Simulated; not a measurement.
# In3Cu (Pm-3m): notebook, part 2 of 2

### 6 Single point, PBE

Input file input.yaml:

```yaml
crystal:
  lattice:
    - [4.482767, 0.0, 0.0]
    - [0.0, 4.482767, 0.0]
    - [0.0, 0.0, 4.482767]
  atoms:
    - { symbol: In, position: [0.5, 0.5, 0.0] }
    - { symbol: In, position: [0.5, 0.0, 0.5] }
    - { symbol: In, position: [0.0, 0.5, 0.5] }
    - { symbol: Cu, position: [0.0, 0.0, 0.0] }
hamiltonian:
  xc: pbe
  pseudopotentials: { kind: nc, accuracy: stringent }
kpoints:
  mp_grid: { grid: [6, 6, 6] }
scf:
  occupations: { method: fermi_dirac, width: 0.05 }
output:
  forces: true
  stress: true
  eigenvalues: true
```

Potentials or basis: PseudoDojo stringent (PBE files).

Command:

```
$ dft run input.yaml --threads 2 --pin off --max-ram 5632MiB --backend cpu --events-out ev --progress --plain --runs-dir out
```

Standard output:

```text
Warning: RAYON_NUM_THREADS=2 ignored (pool sized by the plan → 2); use --threads N
Engine: dft, aarch64-unknown-linux-gnu
Pseudopotentials: kind: nc
Pseudopotential: In, nc, valence charge 21, recommended cutoff 1115.666836 eV (normal), In.nc.paw (PseudoDojo's, or run here from an input of PseudoDojo's; its table is named by hamiltonian.pseudopotentials.accuracy)
Pseudopotential: Cu, nc, valence charge 19, recommended cutoff 1414.992085 eV (normal), Cu.nc.paw (PseudoDojo's, or run here from an input of PseudoDojo's; its table is named by hamiltonian.pseudopotentials.accuracy)
Functional definition: PBE
  parameter kappa = 0.804
  parameter beta = 0.06672455060314922
  exchange = pbe_x(kappa = kappa, mu = beta*pi^2/3)
  correlation = pbe_c(beta = beta)
Crystal: 4 atoms, lattice volume = 90.082 Å³
Basis set: ecut = 1414.992085 eV, 11019 PW (Γ), exchange–correlation on 120×120×120 points (8 copies of the dense FFT grid, shifted against one another)
Bands: 50, of which v1, the nominal top of the filled ones, is band 41 counted from 1 (40 counted from 0)
Symmetry: 48 space group operations
Space group: Pm-3m (ITA 221), of the structure as read, at distance tolerance 4.5e-5 Å
k-points: 20 of 216
Non-local potential: In, projectors of the file, l = 0: 2, l = 1: 2, l = 2: 2
Non-local potential: Cu, projectors of the file, l = 0: 2, l = 1: 2, l = 2: 2
Initial density: superposition of atomic densities (chi_scale 0.1, normalization cell, long waves kept (reshape's long-wave potential 0.00 eV rms))
Initial wavefunctions: pseudopotential atomic-orbital guess
Functional: x = pbe(κ = 0.804, μ = 0.2195149727645171), c = pbe(β = 0.06672455060314922)
SCF iter   1: F=—  HF=-21542.712629 eV  |F-HF|=—  |Δ(HF+E_count)|=         —  Δρ=1.71e-1  dr2=2.61e1  ethr=3.10e-3  ⟨swp⟩=5.6  Hψ=3390  notcnv=0
preconditioner: auto → Kerker (q_TF=auto, 2.686 Å⁻¹)  [metal: Δε(μ)=0.066 eV  Ē_g=14.263 eV  σ=0.050 eV  W_gap=0.29  n_scr=26 (ndim 8)  ℏωp=27.7 eV  f_vac=0.000  D(μ)=4.20/eV (n_scr^D=32)]
SCF iter   2: F=—  HF=-21542.794197 eV  |F-HF|=—  |Δ(HF+E_count)|=   8.16e-2  Δρ=1.36e-1  dr2=8.62e0  ethr=3.10e-3  ⟨swp⟩=3.0  Hψ=2421  notcnv=0  defer=32
SCF iter   3: F=—  HF=-21540.892534 eV  |F-HF|=—  |Δ(HF+E_count)|=    1.90e0  Δρ=4.62e-2  dr2=1.09e0  ethr=3.10e-3  ⟨swp⟩=3.0  Hψ=2129  notcnv=0  defer=40
SCF iter   4: F=—  HF=-21540.692579 eV  |F-HF|=—  |Δ(HF+E_count)|=   2.00e-1  Δρ=1.07e-2  dr2=1.00e-1  ethr=1.32e-3  ⟨swp⟩=2.6  Hψ=1881  notcnv=0  defer=44
SCF iter   5: F=—  HF=-21540.679277 eV  |F-HF|=—  |Δ(HF+E_count)|=   1.33e-2  Δρ=2.99e-3  dr2=9.21e-3  ethr=1.22e-4  ⟨swp⟩=2.0  Hψ=1247  notcnv=0  defer=44
SCF iter   6: F=—  HF=-21540.678302 eV  |F-HF|=—  |Δ(HF+E_count)|=   9.75e-4  Δρ=1.61e-3  dr2=2.83e-3  ethr=1.12e-5  ⟨swp⟩=1.1  Hψ=961  notcnv=0  defer=44
SCF iter   7: F=—  HF=-21540.678019 eV  |F-HF|=—  |Δ(HF+E_count)|=   2.83e-4  Δρ=1.10e-3  dr2=1.24e-3  ethr=3.46e-6  ⟨swp⟩=1.0  Hψ=956  notcnv=0  defer=44
SCF iter   8: F=—  HF=-21540.677861 eV  |F-HF|=—  |Δ(HF+E_count)|=   1.58e-4  Δρ=3.39e-4  dr2=1.15e-4  ethr=1.51e-6  ⟨swp⟩=2.0  Hψ=1045  notcnv=0  defer=44
SCF iter   9: F=—  HF=-21540.677841 eV  |F-HF|=—  |Δ(HF+E_count)|=   2.00e-5  Δρ=1.39e-4  dr2=1.98e-5  ethr=1.40e-7  ⟨swp⟩=2.0  Hψ=1034  notcnv=0  defer=44
SCF iter  10: F=—  HF=-21540.677518 eV  |F-HF|=—  |Δ(HF+E_count)|=   3.24e-4  Δρ=1.64e-5  dr2=2.37e-7  ethr=2.41e-8  ⟨swp⟩=2.0  Hψ=1101  notcnv=0  defer=44
SCF iter  11: F=-21540.677518 eV  HF=-21540.677518 eV  |F-HF|=4.18e-10  |Δ(HF+E_count)|=   2.40e-8  Δρ=1.36e-6  dr2=2.10e-9  ethr=1.22e-10  ⟨swp⟩=11.8  Hψ=4042  notcnv=0
SCF 1 converged in 11 iterations: F = -21540.677518 eV  dr2 = 2.10e-9
SCF converged after 11 iterations
Free energy (F): -21540.677518 eV
Harris-Foulkes:  -21540.677518 eV  (|F-HF|=4.18e-10)
Internal energy: -21540.661751 eV  (E = F + TS)
E sigma→0 (E₀):  -21540.669634 eV
Entropy (-TS):   -0.015767 eV (-3.942 meV/atom)
Fermi energy:    13.317097 eV
--- Per-component energies (eV) ---
  E_band       = -2071.614940
  E_kinetic    = 8036.360431
  E_local      = -18577.951477  (includes V_loc(G=0)·N_el)
  E_nonlocal   = -2362.167712
  E_hartree    = 6700.295375
  E_xc         = -2947.788336
  E_vxc        = -2568.445872  (∫ρ·V_xc dr)
  E_ewald      = -12389.410032
  E_smearing   = -0.015767  (= −TS)
  E_closure    = -0.000000  (closes the sum)
  Σ components = -21540.677518   (vs F -21540.677518, Δ=0.00e0)
--- Forces (eV/Å), atoms counted from 1 ---
  atom   1  In     0.00000000     0.00000000     0.00000000
  atom   2  In     0.00000000    -0.00000000    -0.00000000
  atom   3  In     0.00000000    -0.00000000    -0.00000000
  atom   4  Cu    -0.00000000    -0.00000000    -0.00000000
  max |Σ_I F_I| component: 4.74e-28 eV/Å
--- Stress (GPa, compression-positive) ---
        0.654252       0.000000       0.000000
       -0.000000       0.654252       0.000000
        0.000000       0.000000       0.654252
  P = ⅓ Tr σ = 0.6543 GPa (6.543 kbar)
--- Band table (eV; the first three rows and the last of 20) ---
  k-point 0: bands = ["-102.1527", "-102.1516", "-102.1516", "-98.8929", "-60.6383", "-60.6383", "-60.6383", "-60.6171", "-60.6171", "-60.6171", "-60.6168", "-60.6168", "-60.6168", "-56.3000", "-56.3000", "-56.3000", "-1.5649", "-1.5518", "-1.5518", "-1.5518", "-1.3286", "-1.3286", "-1.0978", "-1.0978", "-1.0978", "-1.0097", "-1.0097", "-0.8707", "-0.8226", "-0.8226", "-0.8226", "3.7215", "10.4093", "10.4093", "10.9808", "10.9808", "10.9808", "11.5756", "11.5756", "11.5756", "12.6895", "12.6895", "13.9229", "18.4830", "18.4831", "18.4831", "19.0860", "19.0860", "19.0860", "22.4785"]
  k-point 1: bands = ["-102.1526", "-102.1517", "-102.1516", "-98.8929", "-60.6382", "-60.6382", "-60.6380", "-60.6172", "-60.6172", "-60.6172", "-60.6171", "-60.6169", "-60.6169", "-56.3000", "-56.3000", "-56.3000", "-1.5441", "-1.5304", "-1.5107", "-1.5107", "-1.3217", "-1.2995", "-1.1056", "-1.1004", "-1.1004", "-1.0367", "-1.0089", "-0.8941", "-0.8759", "-0.8759", "-0.8226", "3.9395", "9.2801", "10.4775", "10.8548", "10.8548", "10.9803", "11.0087", "11.9622", "11.9622", "12.6941", "13.4972", "15.3707", "17.6007", "17.6007", "17.6018", "18.0166", "19.1166", "19.1166", "22.6007"]
  k-point 2: bands = ["-102.1525", "-102.1518", "-102.1516", "-98.8929", "-60.6378", "-60.6378", "-60.6373", "-60.6179", "-60.6175", "-60.6175", "-60.6171", "-60.6170", "-60.6170", "-56.3000", "-56.3000", "-56.3000", "-1.5278", "-1.4463", "-1.3959", "-1.3959", "-1.3049", "-1.2265", "-1.1221", "-1.1143", "-1.1143", "-1.1093", "-1.0089", "-1.0061", "-1.0061", "-0.9542", "-0.8225", "4.5883", "7.4053", "10.6295", "10.7270", "10.7270", "10.9795", "10.9929", "12.7071", "12.8543", "12.8543", "13.9718", "15.8514", "15.8514", "16.4261", "16.4819", "18.4753", "19.8970", "19.8970", "22.9668"]
  k-point 19: bands = ["-102.1520", "-102.1520", "-102.1520", "-98.8929", "-60.6457", "-60.6325", "-60.6325", "-60.6221", "-60.6221", "-60.6221", "-60.6133", "-60.6133", "-60.6133", "-56.3000", "-56.3000", "-56.3000", "-1.4234", "-1.4234", "-1.4234", "-1.3823", "-1.3263", "-1.3263", "-1.3263", "-1.0824", "-1.0824", "-1.0824", "-1.0329", "-1.0329", "-0.8687", "-0.8687", "-0.8687", "8.8632", "8.8632", "8.8632", "9.5023", "10.5182", "10.5182", "10.5182", "11.0457", "11.0457", "11.5431", "11.5431", "11.5431", "12.1760", "23.1664", "23.1664", "23.7729", "23.7729", "23.7729", "24.4883"]
```

Run time: 14 s. Hardware: 2 threads of Arm Neoverse V1, shared host; peak memory 0.77 GiB.

What came out:

| Item | Value |
| --- | --- |
| Free energy | -21540.6775 eV |
| Pressure | 0.7 GPa |
| Band gap on the k mesh | none (metal or under the smearing width) |

### 7 Summary

| potentials or basis | cutoff (eV) | gap on the mesh (eV) | pressure (GPa) |
| --- | --- | --- | --- |
| built-in PAW | 420 | none | 0.6 |
| built-in PAW earlier set | 1050 | none | 0.6 |
| SPMS NC | 952 | none | 0.7 |
| PseudoDojo standard (PBE files) | 1252 | none | 0.5 |
| PseudoDojo stringent (PBE files) | 1415 | none | 0.7 |

Alike in all rows: task single point; level PBE; no spin polarisation; cell as given; k mesh 6 × 6 × 6; smearing fermi-dirac 0.05 eV.

Total energies depend on the potentials used, so only differences within one code and one set of settings carry meaning.
